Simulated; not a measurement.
# Ca3Sn2N: from a guess to a relaxed structure, part 2 of 3

The task: take a trial cell of Ca3Sn2N to zero force and stress.

DFT PBE, scalar-relativistic, plane waves, PAW.

### 3 A loose first relaxation

Input file input.yaml:

```yaml
crystal:
  lattice:
    - [4.28643053, 0.0, 0.0]
    - [-2.14321526, 3.71215773, 0.0]
    - [0.0, 0.0, 8.58509013]
  atoms:
    - { symbol: Ca, position: [0.0, 0.0, 0.5] }
    - { symbol: Ca, position: [0.33333333, 0.66666667, 0.0] }
    - { symbol: Ca, position: [0.33333333, 0.66666667, 0.5] }
    - { symbol: Sn, position: [0.66666667, 0.33333333, 0.23765101] }
    - { symbol: Sn, position: [0.66666667, 0.33333333, 0.76234899] }
    - { symbol: "N", position: [0.0, 0.0, 0.0] }
basis:
  ecutwfc: 420
kpoints:
  mp_grid: { grid: [6, 6, 2] }
hamiltonian:
  xc: pbe
scf:
  occupations: { method: gaussian, width: 0.1 }
  lower_state_search: "off"
output:
  forces: true
  stress: true
  eigenvalues: true
relax:
  adjacent_minimum: "off"
  f_tol: 0.04
  max_steps: 70
  cell: { stress_tol: 0.4 }
```

Command:

```sh
$ dft run input.yaml --threads 1 --pin off --max-ram 2560MiB --backend cpu --events-out ev --progress --plain --runs-dir out
```

The log of the run:

```text
Warning: RAYON_NUM_THREADS=1 ignored (pool sized by the plan → 1); use --threads N
Engine: dft, aarch64-unknown-linux-gnu
Pseudopotentials: kind: paw
Pseudopotential: Ca, paw, valence charge 10, recommended cutoff 420 eV (normal), Ca.paw
Pseudopotential: Sn, paw, valence charge 14, recommended cutoff 420 eV (normal), Sn.paw
Pseudopotential: N, paw, valence charge 5, recommended cutoff 420 eV (normal), N.paw
Functional definition: PBE
  parameter kappa = 0.804
  parameter beta = 0.06672455060314922
  exchange = pbe_x(kappa = kappa, mu = beta*pi^2/3)
  correlation = pbe_c(beta = beta)
Crystal: 6 atoms, lattice volume = 136.605 Å³
Basis set: ecut = 420 eV, 2627 PW (Γ), exchange–correlation on 60×60×120 points (8 copies of the dense FFT grid, shifted against one another)
Bands: 38, of which v1, the nominal top of the filled ones, is band 32 counted from 1 (31 counted from 0)
Symmetry: 12 space group operations
Space group: P-6m2 (ITA 187), of the structure as read, at distance tolerance 5.2e-5 Å
k-points: 14 of 72 (time reversal used)
Non-local potential: Ca, projectors of the file, l = 0: 3, l = 1: 2, l = 2: 2
Non-local potential: Sn, projectors of the file, l = 0: 2, l = 1: 2, l = 2: 2, l = 3: 2
Non-local potential: N, projectors of the file, l = 0: 2, l = 1: 2, l = 2: 1
PAW form: soft (Blöchl's): semilocal exchange-correlation on the pseudo side does not see the compensation charge
PAW one-centre angular grid: Ca, 110 points (default); XC on 64 Gauss nodes
PAW one-centre angular grid: Sn, 590 points (default); XC on 64 Gauss nodes
PAW one-centre angular grid: N, 110 points (default); XC on 64 Gauss nodes
Initial density: superposition of atomic densities (neutral atoms: chi_scale 0, normalization atom), corrected by the library's trained network
Initial wavefunctions: pseudopotential atomic-orbital guess
Functional: x = pbe(κ = 0.804, μ = 0.2195149727645171), c = pbe(β = 0.06672455060314922)
SCF iter   1: F=—  HF=-17879.146734 eV  |F-HF|=—  |Δ(HF+E_count)|=         —  Δρ=5.36e-3  dr2=1.16e-1  ethr=1.77e-3  ⟨swp⟩=10.4  Hψ=2801  notcnv=0
preconditioner: auto → Kerker (q_TF=auto, 2.398 Å⁻¹)  [metal: Δε(μ)=0.027 eV  Ē_g=17.080 eV  σ=0.100 eV  W_gap=0.15  n_scr=36 (ndim 8)  ℏωp=24.0 eV  f_vac=0.000  D(μ)=3.51/eV (n_scr^D=22)]
SCF iter   2: F=—  HF=-17879.138582 eV  |F-HF|=—  |Δ(HF+E_count)|=   8.15e-3  Δρ=2.92e-3  dr2=2.76e-2  ethr=1.84e-4  ⟨swp⟩=1.1  Hψ=650  notcnv=0  defer=2
SCF iter   3: F=—  HF=-17879.134963 eV  |F-HF|=—  |Δ(HF+E_count)|=   3.62e-3  Δρ=7.70e-4  dr2=4.57e-3  ethr=4.38e-5  ⟨swp⟩=2.0  Hψ=604  notcnv=0  defer=2
SCF iter   4: F=—  HF=-17879.134510 eV  |F-HF|=—  |Δ(HF+E_count)|=   4.54e-4  Δρ=3.20e-4  dr2=8.71e-4  ethr=7.25e-6  ⟨swp⟩=1.8  Hψ=538  notcnv=0  defer=2
SCF iter   5: F=—  HF=-17879.134411 eV  |F-HF|=—  |Δ(HF+E_count)|=   9.84e-5  Δρ=7.47e-5  dr2=1.35e-5  ethr=1.38e-6  ⟨swp⟩=2.0  Hψ=620  notcnv=0  defer=2
SCF iter   6: F=—  HF=-17879.134220 eV  |F-HF|=—  |Δ(HF+E_count)|=   1.91e-4  Δρ=2.60e-5  dr2=1.85e-6  ethr=2.14e-8  ⟨swp⟩=2.0  Hψ=918  notcnv=0  defer=2
SCF iter   7: F=—  HF=-17879.134220 eV  |F-HF|=—  |Δ(HF+E_count)|=   2.60e-7  Δρ=7.04e-6  dr2=1.11e-7  ethr=2.94e-9  ⟨swp⟩=2.0  Hψ=832  notcnv=0  defer=2
SCF iter   8: F=-17879.134220 eV  HF=-17879.134220 eV  |F-HF|=2.17e-9  |Δ(HF+E_count)|=   2.56e-8  Δρ=2.07e-6  dr2=7.15e-9  ethr=1.59e-10  ⟨swp⟩=9.1  Hψ=2153  notcnv=0
SCF 1 converged in 8 iterations: F = -17879.134220 eV  dr2 = 7.15e-9
relax step   1: F+E_penalty+E_count = -17879.13421999 eV  Δ(F+E_penalty+E_count) = +0.000e0 eV  max|allowed force component| = 7.256e-1 eV/Å  Δτ_max = 0.0000 Å  P = +4.308 GPa  Ω = 136.605 Å³  (8 SCF iters, dr2 threshold 1.00e-7 eV, accepted)
Crystal: 6 atoms, lattice volume = 145.799 Å³
Basis set: ecut = 420 eV, 2855 PW (Γ), exchange–correlation on 60×60×120 points (8 copies of the dense FFT grid, shifted against one another)
Initial density: handed on by an earlier stage of this run
Initial wavefunctions: those handed on with the density
SCF iter   1: F=—  HF=-17879.832722 eV  |F-HF|=—  |Δ(HF+E_count)|=         —  Δρ=1.80e-2  dr2=2.60e0  ethr=3.10e-3  ⟨swp⟩=9.4  Hψ=2604  notcnv=0
preconditioner: auto → Kerker (q_TF=auto, 2.372 Å⁻¹)  [metal: Δε(μ)=0.024 eV  Ē_g=17.143 eV  σ=0.100 eV  W_gap=0.14  n_scr=36 (ndim 8)  ℏωp=23.2 eV  f_vac=0.000  D(μ)=7.45/eV (n_scr^D=68)]
SCF iter   2: F=—  HF=-17879.655169 eV  |F-HF|=—  |Δ(HF+E_count)|=   1.78e-1  Δρ=7.16e-3  dr2=5.49e-1  ethr=3.10e-3  ⟨swp⟩=2.1  Hψ=709  notcnv=0  defer=12
preconditioner: auto → Resta (q_TF=auto, 2.372 Å⁻¹)  ε∞=2.8  [insulator: Δε(μ)=0.133 eV  Ē_g=16.560 eV  σ=0.100 eV  W_gap=0.54  n_scr=36 (ndim 8)  ℏωp=22.4 eV  f_vac=0.000  D(μ)=6.76/eV (n_scr^D=54)  ε∞_Penn≈2.8]
SCF iter   3: F=—  HF=-17879.604296 eV  |F-HF|=—  |Δ(HF+E_count)|=   5.09e-2  Δρ=4.06e-3  dr2=9.85e-2  ethr=8.72e-4  ⟨swp⟩=2.3  Hψ=689  notcnv=0  defer=12
SCF iter   4: F=—  HF=-17879.599016 eV  |F-HF|=—  |Δ(HF+E_count)|=   5.28e-3  Δρ=6.71e-4  dr2=7.56e-4  ethr=1.56e-4  ⟨swp⟩=1.6  Hψ=579  notcnv=0  defer=11
SCF iter   5: F=—  HF=-17879.598988 eV  |F-HF|=—  |Δ(HF+E_count)|=   2.83e-5  Δρ=2.71e-4  dr2=1.22e-4  ethr=1.20e-6  ⟨swp⟩=2.9  Hψ=954  notcnv=0  defer=11
SCF iter   6: F=—  HF=-17879.598899 eV  |F-HF|=—  |Δ(HF+E_count)|=   8.95e-5  Δρ=7.35e-5  dr2=1.75e-5  ethr=1.94e-7  ⟨swp⟩=2.4  Hψ=747  notcnv=0  defer=11
SCF iter   7: F=-17879.598899 eV  HF=-17879.598899 eV  |F-HF|=2.19e-8  |Δ(HF+E_count)|=   5.30e-7  Δρ=1.19e-5  dr2=3.32e-7  ethr=9.52e-10  ⟨swp⟩=9.9  Hψ=2649  notcnv=0
SCF 2 converged in 7 iterations: F = -17879.598899 eV  dr2 = 3.32e-7
relax step   2: F+E_penalty+E_count = -17879.59889905 eV  Δ(F+E_penalty+E_count) = -4.647e-1 eV  max|allowed force component| = 1.204e-1 eV/Å  Δτ_max = 0.1901 Å  P = +2.055 GPa  Ω = 145.799 Å³  energy of the carried Pulay correction = -4.212e-3 eV  (7 SCF iters, dr2 threshold 6.00e-7 eV, accepted)
Crystal: 6 atoms, lattice volume = 151.998 Å³
Basis set: ecut = 420 eV, 2997 PW (Γ), exchange–correlation on 60×60×120 points (8 copies of the dense FFT grid, shifted against one another)
iter 1 solved again at ethr=6.75e-4 eV; its pass at ethr=3.10e-3 eV (dr2=4.25e-1 eV) is discarded
SCF iter   1: F=—  HF=-17880.178194 eV  |F-HF|=—  |Δ(HF+E_count)|=         —  Δρ=1.08e-2  dr2=4.26e-1  ethr=6.75e-4  ⟨swp⟩=1.1  Hψ=3440  notcnv=0
preconditioner: auto → Kerker (q_TF=auto, 2.356 Å⁻¹)  [metal: Δε(μ)=0.046 eV  Ē_g=5.226 eV  σ=0.100 eV  W_gap=0.26  n_scr=36 (ndim 8)  ℏωp=13.1 eV  f_vac=0.000  D(μ)=8.54/eV (n_scr^D=86)]
SCF iter   2: F=—  HF=-17880.123501 eV  |F-HF|=—  |Δ(HF+E_count)|=   5.47e-2  Δρ=6.44e-3  dr2=1.52e-1  ethr=6.75e-4  ⟨swp⟩=2.3  Hψ=646  notcnv=0
SCF iter   3: F=—  HF=-17880.096741 eV  |F-HF|=—  |Δ(HF+E_count)|=   2.68e-2  Δρ=1.01e-3  dr2=3.04e-3  ethr=2.41e-4  ⟨swp⟩=2.1  Hψ=712  notcnv=0
SCF iter   4: F=—  HF=-17880.096501 eV  |F-HF|=—  |Δ(HF+E_count)|=   2.40e-4  Δρ=3.65e-4  dr2=2.46e-4  ethr=4.82e-6  ⟨swp⟩=2.0  Hψ=813  notcnv=0
SCF iter   5: F=—  HF=-17880.096526 eV  |F-HF|=—  |Δ(HF+E_count)|=   2.51e-5  Δρ=1.23e-4  dr2=4.30e-5  ethr=3.90e-7  ⟨swp⟩=2.4  Hψ=986  notcnv=0
SCF iter   6: F=—  HF=-17880.096527 eV  |F-HF|=—  |Δ(HF+E_count)|=   1.03e-6  Δρ=3.01e-5  dr2=1.93e-6  ethr=6.83e-8  ⟨swp⟩=3.0  Hψ=858  notcnv=0
SCF iter   7: F=-17880.096527 eV  HF=-17880.096527 eV  |F-HF|=4.11e-8  |Δ(HF+E_count)|=   3.29e-7  Δρ=1.14e-5  dr2=2.12e-7  ethr=9.52e-10  ⟨swp⟩=8.6  Hψ=2498  notcnv=0
SCF 3 converged in 7 iterations: F = -17880.096527 eV  dr2 = 2.12e-7
relax step   3: F+E_penalty+E_count = -17880.09652733 eV  Δ(F+E_penalty+E_count) = -4.976e-1 eV  max|allowed force component| = 3.578e-1 eV/Å  Δτ_max = 0.0615 Å  P = +0.519 GPa  Ω = 151.998 Å³  energy of the carried Pulay correction = -6.900e-3 eV  (7 SCF iters, dr2 threshold 6.00e-7 eV, accepted)
[... from here on, the SCF cycles and remarks between the steps are left out ...]
relax step   4: F+E_penalty+E_count = -17880.49797013 eV  Δ(F+E_penalty+E_count) = -4.014e-1 eV  max|allowed force component| = 3.628e-1 eV/Å  Δτ_max = 0.0741 Å  P = +0.361 GPa  Ω = 152.821 Å³  energy of the carried Pulay correction = -7.249e-3 eV  (6 SCF iters, dr2 threshold 6.00e-7 eV, accepted)
relax step   5: F+E_penalty+E_count = -17880.74333415 eV  Δ(F+E_penalty+E_count) = -2.454e-1 eV  max|allowed force component| = 4.540e-2 eV/Å  Δτ_max = 0.0994 Å  P = +0.506 GPa  Ω = 152.339 Å³  energy of the carried Pulay correction = -7.045e-3 eV  (7 SCF iters, dr2 threshold 6.00e-7 eV, accepted)
relax step   6: F+E_penalty+E_count = -17880.76714222 eV  Δ(F+E_penalty+E_count) = -2.381e-2 eV  max|allowed force component| = 2.944e-1 eV/Å  Δτ_max = 0.0103 Å  P = +0.092 GPa  Ω = 152.550 Å³  energy of the carried Pulay correction = -7.134e-3 eV  (6 SCF iters, dr2 threshold 6.00e-7 eV, accepted)
relax step   7: F+E_penalty+E_count = -17880.78585869 eV  Δ(F+E_penalty+E_count) = -1.872e-2 eV  max|allowed force component| = 1.288e-1 eV/Å  Δτ_max = 0.0578 Å  P = +0.153 GPa  Ω = 150.154 Å³  energy of the carried Pulay correction = -6.112e-3 eV  (6 SCF iters, dr2 threshold 6.00e-7 eV, accepted)
relax step   8: F+E_penalty+E_count = -17880.79496054 eV  Δ(F+E_penalty+E_count) = -9.102e-3 eV  max|allowed force component| = 5.260e-2 eV/Å  Δτ_max = 0.0523 Å  P = +0.018 GPa  Ω = 148.487 Å³  energy of the carried Pulay correction = -5.392e-3 eV  (6 SCF iters, dr2 threshold 6.00e-7 eV, accepted)
relax step   9: F+E_penalty+E_count = -17880.81136579 eV  Δ(F+E_penalty+E_count) = -1.641e-2 eV  max|allowed force component| = 7.797e-2 eV/Å  Δτ_max = 0.0881 Å  P = +0.285 GPa  Ω = 144.070 Å³  energy of the carried Pulay correction = -3.441e-3 eV  (7 SCF iters, dr2 threshold 1.73e-7 eV, accepted)
relax step  10: F+E_penalty+E_count = -17880.81932039 eV  Δ(F+E_penalty+E_count) = -7.955e-3 eV  max|allowed force component| = 3.469e-1 eV/Å  Δτ_max = 0.1352 Å  P = +0.893 GPa  Ω = 138.270 Å³  energy of the carried Pulay correction = -7.835e-4 eV  (7 SCF iters, dr2 threshold 5.91e-7 eV, accepted)
relax step  11: F+E_penalty+E_count = -17880.82718216 eV  Δ(F+E_penalty+E_count) = -7.862e-3 eV  max|allowed force component| = 3.397e-2 eV/Å  Δτ_max = 0.0846 Å  P = -0.286 GPa  Ω = 143.410 Å³  energy of the carried Pulay correction = -3.144e-3 eV  (6 SCF iters, dr2 threshold 6.00e-7 eV, accepted)
relax step  12: F+E_penalty+E_count = -17880.83779758 eV  Δ(F+E_penalty+E_count) = -1.062e-2 eV  max|allowed force component| = 5.563e-2 eV/Å  Δτ_max = 0.0262 Å  P = +0.173 GPa  Ω = 140.424 Å³  energy of the carried Pulay correction = -1.783e-3 eV  (6 SCF iters, dr2 threshold 5.93e-7 eV, accepted)
relax step  13: F+E_penalty+E_count = -17880.83877679 eV  Δ(F+E_penalty+E_count) = -9.792e-4 eV  max|allowed force component| = 1.372e-2 eV/Å  Δτ_max = 0.0126 Å  P = -0.131 GPa  Ω = 140.645 Å³  energy of the carried Pulay correction = -1.885e-3 eV  (6 SCF iters, dr2 threshold 1.93e-7 eV, accepted)
relax step  14: F+E_penalty+E_count = -17881.00691700 eV  Δ(F+E_penalty+E_count) = -1.681e-1 eV  max|allowed force component| = 2.160e-2 eV/Å  Δτ_max = 0.0000 Å  P = +1.203 GPa  Ω = 140.645 Å³  stress off target by 1.86e0 GPa  SCF on the basis re-selected at this cell (its energy is not comparable with the rows above)  (7 SCF iters)
relax step  15: F+E_penalty+E_count = -17881.01736766 eV  Δ(F+E_penalty+E_count) = -1.045e-2 eV  max|allowed force component| = 7.639e-2 eV/Å  Δτ_max = 0.0291 Å  P = +1.452 GPa  Ω = 139.372 Å³  energy of the carried Pulay correction = +2.623e-4 eV  (7 SCF iters, dr2 threshold 6.00e-7 eV, accepted)
relax step  16: F+E_penalty+E_count = -17881.04006640 eV  Δ(F+E_penalty+E_count) = -2.270e-2 eV  max|allowed force component| = 2.590e-1 eV/Å  Δτ_max = 0.0551 Å  P = -0.700 GPa  Ω = 146.953 Å³  energy of the carried Pulay correction = -3.648e-3 eV  (7 SCF iters, dr2 threshold 6.00e-7 eV, accepted)
relax step  17: F+E_penalty+E_count = -17881.06691575 eV  Δ(F+E_penalty+E_count) = -2.685e-2 eV  max|allowed force component| = 3.052e-2 eV/Å  Δτ_max = 0.0509 Å  P = +0.100 GPa  Ω = 143.352 Å³  energy of the carried Pulay correction = -1.618e-3 eV  (6 SCF iters, dr2 threshold 6.00e-7 eV, accepted)
Basis set: ecut = 420 eV, 2821 PW (Γ), exchange–correlation on 72×72×80 points (8 copies of the dense FFT grid, shifted against one another)
iter 1 solved again at ethr=6.88e-7 eV; its pass at ethr=3.10e-3 eV (dr2=4.33e-4 eV) is discarded
SCF iter   1: F=—  HF=-17881.069580 eV  |F-HF|=—  |Δ(HF+E_count)|=         —  Δρ=1.22e-4  dr2=5.59e-6  ethr=6.88e-7  ⟨swp⟩=3.0  Hψ=3974  notcnv=0
preconditioner: auto → Kerker (q_TF=auto, 2.379 Å⁻¹)  [metal: Δε(μ)=0.085 eV  Ē_g=17.299 eV  σ=0.100 eV  W_gap=0.45  n_scr=28 (ndim 8)  ℏωp=23.4 eV  f_vac=0.000  D(μ)=2.40/eV (n_scr^D=20)]
SCF iter   2: F=—  HF=-17881.069533 eV  |F-HF|=—  |Δ(HF+E_count)|=   4.69e-5  Δρ=6.16e-5  dr2=7.89e-7  ethr=8.87e-9  ⟨swp⟩=2.0  Hψ=705  notcnv=0
SCF iter   3: F=—  HF=-17881.069538 eV  |F-HF|=—  |Δ(HF+E_count)|=   4.73e-6  Δρ=8.93e-6  dr2=3.76e-8  ethr=1.25e-9  ⟨swp⟩=2.0  Hψ=666  notcnv=0
SCF iter   4: F=—  HF=-17881.069538 eV  |F-HF|=—  |Δ(HF+E_count)|=   9.61e-8  Δρ=1.54e-6  dr2=4.88e-9  ethr=5.96e-11  ⟨swp⟩=2.0  Hψ=802  notcnv=0
iter 5 did not close the SCF: its close was put off for the readings that it lacked (scf_convergence_deferred on its scf_iter line)
SCF iter   5: F=-17881.069538 eV  HF=-17881.069538 eV  |F-HF|=3.20e-10  |Δ(HF+E_count)|=   1.23e-9  Δρ=6.12e-7  dr2=1.09e-9  ethr=7.74e-12  ⟨swp⟩=2.0  Hψ=801  notcnv=0
SCF iter   6: F=-17881.069538 eV  HF=-17881.069538 eV  |F-HF|=5.09e-11  |Δ(HF+E_count)|=  4.00e-11  Δρ=1.88e-7  dr2=1.03e-10  ethr=1.73e-12  ⟨swp⟩=3.5  Hψ=1811  notcnv=0
SCF 18 converged in 6 iterations: F = -17881.069538 eV  dr2 = 1.03e-10
relax step  18: F+E_penalty+E_count = -17881.06953806 eV  Δ(F+E_penalty+E_count) = -2.622e-3 eV  max|allowed force component| = 3.055e-2 eV/Å  Δτ_max = 0.0000 Å  P = +0.112 GPa  Ω = 143.352 Å³  stress off target by 2.25e-1 GPa  SCF on the basis re-selected at this cell (its energy is not comparable with the rows above)  (6 SCF iters)
basis re-selected at this cell: Δ(F+E_penalty+E_count) = -2.622e-3 eV, ΔP = +0.013 GPa vs the last step (what re-selecting the basis moved, of the pressure what is left beyond the Pulay correction that the steps carried, after the strain that the cell walked since its last selection, with what the two solves' SCF thresholds leave and, on support functions, any second-order correction that the steps lacked; it is no measure of the basis error at this ecutwfc). The dense FFT grid was sized anew with the basis: this SCF ran on 36×36×40 points, the steps before it on 36×36×45, so part of this shift can come from that change (see relax.cell in the input reference). This SCF's stress stands 2.25e-1 GPa from its target on what of the cell is left free (relax.cell.stress_tol is 4.00e-1 GPa) and its largest allowed force component is 3.05e-2 eV/Å (relax.f_tol is 4.00e-2 eV/Å): within both
SCF converged after 6 iterations
Free energy (F): -17881.069538 eV
Harris-Foulkes:  -17881.069538 eV  (|F-HF|=5.09e-11)
Internal energy: -17881.057520 eV  (E = F + TS)
E sigma→0 (E₀):  -17881.063529 eV
Entropy (-TS):   -0.012018 eV (-2.003 meV/atom)
Fermi energy:    9.167726 eV
--- Per-component energies (eV) ---
  E_band       = -577.609864
  E_kinetic    = 1333.370763
  E_local      = -4085.663681  (includes V_loc(G=0)·N_el)
  E_nonlocal   = 174.014772
  E_hartree    = 1853.129765
  E_xc         = -1235.519148
  E_vxc        = -780.439594  (∫ρ·V_xc dr)
  E_paw        = -10975.618597  (= ΣΔE_a)
  E_vpaw       = -925.152104  (= ΣTr[D̂ρ^β])
  E_aug_tail   = 0.000061  (compensation charges beyond the density's cutoff)
  E_ewald      = -4944.771456
  E_smearing   = -0.012018  (= −TS)
  E_closure    = -0.000000  (closes the sum)
  Σ components = -17881.069538   (vs F -17881.069538, Δ=0.00e0)
--- Forces (eV/Å), atoms counted from 1 ---
  atom   1  Ca    -0.00000000     0.00000000     0.00000000
  atom   2  Ca     0.00000000    -0.00000000     0.00000000
  atom   3  Ca     0.00000000    -0.00000000     0.00000000
  atom   4  Sn     0.00000000    -0.00000000     0.03054776
  atom   5  Sn     0.00000000    -0.00000000    -0.03054776
  atom   6  N      0.00000000     0.00000000     0.00000000
  max |Σ_I F_I| component: 2.78e-17 eV/Å
--- Stress (GPa, compression-positive) ---
        0.055944       0.000000       0.000000
       -0.000000       0.055944       0.000000
        0.000000       0.000000       0.225451
  P = ⅓ Tr σ = 0.1124 GPa (1.124 kbar)
--- Band table (eV; the first three rows and the last of 14) ---
  k-point 0: bands = ["-32.5668", "-32.1751", "-32.0778", "-14.0421", "-13.7565", "-13.7565", "-13.2273", "-13.2273", "-13.0365", "-13.0165", "-13.0165", "-12.9956", "-12.5054", "-12.2681", "-12.2681", "-12.1047", "-12.1047", "-12.0752", "-12.0752", "-12.0684", "-12.0684", "-12.0106", "-2.7029", "0.3538", "4.0757", "5.5830", "6.6789", "6.6789", "8.4417", "8.4417", "8.6673", "8.9981", "9.2052", "9.2052", "10.5975", "10.5975", "11.2267", "11.2267"]
  k-point 1: bands = ["-32.5579", "-32.1741", "-32.0890", "-13.7512", "-13.7512", "-13.7242", "-13.3677", "-13.2254", "-13.2254", "-13.0241", "-13.0241", "-13.0178", "-12.2778", "-12.2414", "-12.1943", "-12.1943", "-12.1801", "-12.1801", "-12.0724", "-12.0724", "-12.0721", "-12.0721", "-2.6234", "0.8875", "1.9163", "7.3383", "7.3383", "7.5926", "7.5926", "7.6625", "9.1207", "9.1207", "10.0972", "10.2342", "10.6295", "10.6295", "10.8770", "11.3613"]
  k-point 2: bands = ["-32.5644", "-32.1776", "-32.0779", "-14.0409", "-13.7668", "-13.7385", "-13.2450", "-13.2161", "-13.0355", "-13.0161", "-13.0156", "-12.9984", "-12.5052", "-12.2719", "-12.2677", "-12.1047", "-12.1039", "-12.0785", "-12.0764", "-12.0681", "-12.0669", "-12.0115", "-2.6669", "0.3780", "4.0944", "5.5283", "6.4858", "6.6737", "8.2140", "8.2732", "8.5513", "8.8328", "9.2055", "9.4553", "10.8701", "11.1308", "11.1958", "11.3643"]
  k-point 13: bands = ["-32.5463", "-32.1865", "-32.0889", "-13.8111", "-13.7175", "-13.6225", "-13.3775", "-13.3488", "-13.1531", "-13.0454", "-13.0195", "-13.0077", "-12.2788", "-12.2445", "-12.1981", "-12.1953", "-12.1848", "-12.1765", "-12.0789", "-12.0770", "-12.0753", "-12.0732", "-2.5016", "1.3391", "1.7114", "6.1775", "6.2370", "6.7858", "8.1017", "8.6230", "8.8040", "9.8088", "9.8249", "9.9121", "10.6270", "10.8623", "11.3719", "11.3838"]
--- Relaxed structure (16 steps of the walk, 16 accepted, 2 SCFs on fresh bases) ---
  F+E_penalty+E_count = -17881.06953806 eV   max|allowed force component| = 3.055e-2 eV/Å   (the final SCF, on the basis selected at the relaxed cell)
  cell:  # Å, volume = 143.3525 Å³
    - [5.305299412324412, -3.572921510138422e-9, 0.0]
    - [-2.652649703067965, 4.594524067542054, 0.0]
    - [0.0, 0.0, 5.881049235606592]
  atoms:
    - { symbol: Ca, position: [2.3681534594101588e-33, -7.383777231088565e-33, 0.5] }
    - { symbol: Ca, position: [0.33333333333333326, 0.6666666666666667, 5.388329300244034e-19] }
    - { symbol: Ca, position: [0.33333333333333326, 0.6666666666666667, 0.5] }
    - { symbol: Sn, position: [0.6666666666666665, 0.33333333333333337, 0.251967663754169] }
    - { symbol: Sn, position: [0.6666666666666665, 0.33333333333333337, 0.7480323362458308] }
    - { symbol: N, position: [1.3642124388056557e-34, -7.833418494259858e-33, 5.388329300244034e-19] }
```

Wall time 2.3 min (1 thread of Arm Neoverse V1, shared host); peak memory 0.38 GiB.

The steps of the relaxation:

```csv
step,E - E(step 1) (eV/cell),largest force component (eV/Å),pressure (GPa),volume (Å³)
1,0.0000,0.7256,4.31,136.61
2,-0.4647,0.1204,2.06,145.80
3,-0.9623,0.3578,0.52,152.00
4,-1.3638,0.3628,0.36,152.82
5,-1.6091,0.0454,0.51,152.34
6,-1.6329,0.2944,0.09,152.55
7,-1.6516,0.1288,0.15,150.15
8,-1.6607,0.0526,0.02,148.49
9,-1.6771,0.0780,0.29,144.07
10,-1.6851,0.3469,0.89,138.27
11,-1.6930,0.0340,-0.29,143.41
12,-1.7036,0.0556,0.17,140.42
13,-1.7046,0.0137,-0.13,140.65
14,-1.8727,0.0216,1.20,140.65
15,-1.8831,0.0764,1.45,139.37
16,-1.9058,0.2590,-0.70,146.95
17,-1.9327,0.0305,0.10,143.35
18,-1.9353,0.0305,0.11,143.35
```

Step 1 is the start. Steps 14, 18 each repeat the geometry before them on a plane-wave basis chosen anew, so the energy can jump there without any move.

|  | before | after | change |
| --- | --- | --- | --- |
| a (Å) | 4.286 | 5.305 | +23.8 % |
| b (Å) | 4.286 | 5.305 | +23.8 % |
| c (Å) | 8.585 | 5.881 | -31.5 % |
| volume (Å³/atom) | 22.77 | 23.89 | +4.9 % |
| shortest distance (Å) | 2.475 | 2.917 | +17.9 % |
| space group (0.01 Å) | P-6m2 | P-6m2 | same |

Forces and stress were held to the start's 12 operations: a distortion of lower symmetry was not tested.

(Part 2 of 3 ends here.)
